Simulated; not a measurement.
**WS2: symmetry broken, then relaxed and further scans**

Aim: for WS2, disturb the structure and relax it again.

Program: an electronic-structure code. Level of theory: DFT r2SCAN, scalar-relativistic, plane waves, PAW. These are calculated values, not measurements.

1 further run of the same task is left out (set aside as unsound or not needed).

## 1. Starting point

It takes space group P-6m2 (No. 187, hexagonal). Conventional cell: a = 3.181 Å, b = 3.181 Å, c = 16.951 Å, α = 90.00°, β = 90.00°, γ = 120.00°. Around W (site symmetry -6m2) lie 6 S at 2.41 Å. S (site symmetry 3m) is surrounded by 3 W at 2.41 Å.

As a file:

```cif
data_structure
_symmetry_space_group_name_H-M 'P-6m2'
_symmetry_Int_Tables_number 187
_cell_length_a 3.1811
_cell_length_b 3.1811
_cell_length_c 16.9507
_cell_angle_alpha 90.000
_cell_angle_beta 90.000
_cell_angle_gamma 120.000
_cell_volume 148.55
loop_
_atom_site_label
_atom_site_type_symbol
_atom_site_symmetry_multiplicity
_atom_site_Wyckoff_symbol
_atom_site_fract_x
_atom_site_fract_y
_atom_site_fract_z
_atom_site_occupancy
W1 W 1 c 0.33333 0.66667 0.00000 1
S1 S 2 i 0.66667 0.33333 0.90802 1
```

It goes back to an entry of the Materials Project, which need not be the stable form.

This cell was relaxed beforehand with the same method: volume 49.52 Å³/atom, gap on the mesh 1.90 eV.

## 2. The reference cell

The reference gives a free energy of -12211.6138 eV, pressure 0.00 GPa, largest force 0.001 eV/Å and gap on the mesh 1.90 eV. It was computed beforehand with the settings of the runs below.

## 3. The disturbance

All W atoms moved 0.3 Å in one direction. Displacements in the unstrained cell, with the mean shift removed:

```csv
atom,ux (Å),uy (Å),uz (Å)
W1,0.041,0.175,0.088
S2,-0.020,-0.087,-0.044
S3,-0.020,-0.087,-0.044
```

## 4. Single point of the disturbed structure

input.yaml

```yaml
crystal:
  lattice:
    - [3.1810953792, 0.0, 0.0]
    - [-1.5905476896, 2.7549094103, 0.0]
    - [0.0, 0.0, 16.950739929]
  atoms:
    - { symbol: W, position: [0.377862827, 0.7300670331, 0.0052194389] }
    - { symbol: S, position: [0.6444019198, 0.3016331501, 0.9054127705] }
    - { symbol: S, position: [0.6444019198, 0.3016331501, 0.0893677907] }
basis:
  ecutwfc: 500
kpoints:
  mp_grid: { grid: [12, 12, 2] }
hamiltonian:
  xc: r2scan
scf:
  occupations: { method: gaussian, width: 0.05 }
output:
  forces: true
  stress: true
  eigenvalues: true
```

The run is started by

```sh
> dft run input.yaml --threads 2 --pin off --max-ram 5120MiB --backend cpu --events-out ev --progress --plain --runs-dir out
```

The log of the run (excerpt; [...] marks lines left out):

```text
Warning: RAYON_NUM_THREADS=2 ignored (pool sized by the plan → 2); use --threads N
[...]
Pseudopotentials: kind: paw
Pseudopotential: W, paw, valence charge 14, recommended cutoff 500 eV (meta_gga), W.paw
Pseudopotential: S, paw, valence charge 6, recommended cutoff 500 eV (meta_gga), S.paw
Functional definition: r2SCAN
[...]
Crystal: 3 atoms, lattice volume = 148.550 Å³
Basis set: ecut = 500 eV, 3763 PW (Γ), exchange–correlation on 96×96×500 points (64 copies of the dense FFT grid, shifted against one another)
Bands: 17, of which v1, the nominal top of the filled ones, is band 13 counted from 1 (12 counted from 0)
Symmetry: 1 space group operations
Space group: P1 (ITA 1), of the structure as read, at distance tolerance 5.3e-5 Å
[...]
SCF converged after 9 iterations
Free energy (F): -12210.488522 eV
[...]
E sigma→0 (E₀):  -12210.488522 eV
Fermi energy:    0.968187 eV
[...]
--- Forces (eV/Å), atoms counted from 1 ---
  atom   1  W     -1.10489247    -6.04580206    -4.91650505
  atom   2  S      0.46635099     1.92106417     1.10975869
  atom   3  S      0.63853533     4.12478230     3.80672007
[...]
--- Stress (GPa, compression-positive) ---
       -0.085482      -0.625724       0.131383
       -0.625724       4.658863       2.840258
        0.131383       2.840258       3.831266
  P = ⅓ Tr σ = 2.8015 GPa (28.015 kbar)
--- Band table (eV; the first three rows and the last of 148) ---
  k-point 0: bands = ["-75.7055", "-39.4532", "-39.2390", "-39.1714", "-15.4217", "-13.5849", "-6.5389", "-3.4586", "-3.3213", "-2.4786", "-1.7534", "-0.1309", "0.2480", "1.6309", "2.3535", "3.8796", "4.5896"]
[...]
```

Wall time 41 s (2 threads of Intel Xeon Platinum 8175M at 2.50GHz (Skylake/Cascade Lake), shared host); peak memory 0.93 GiB.

[end of part 1 of 4]
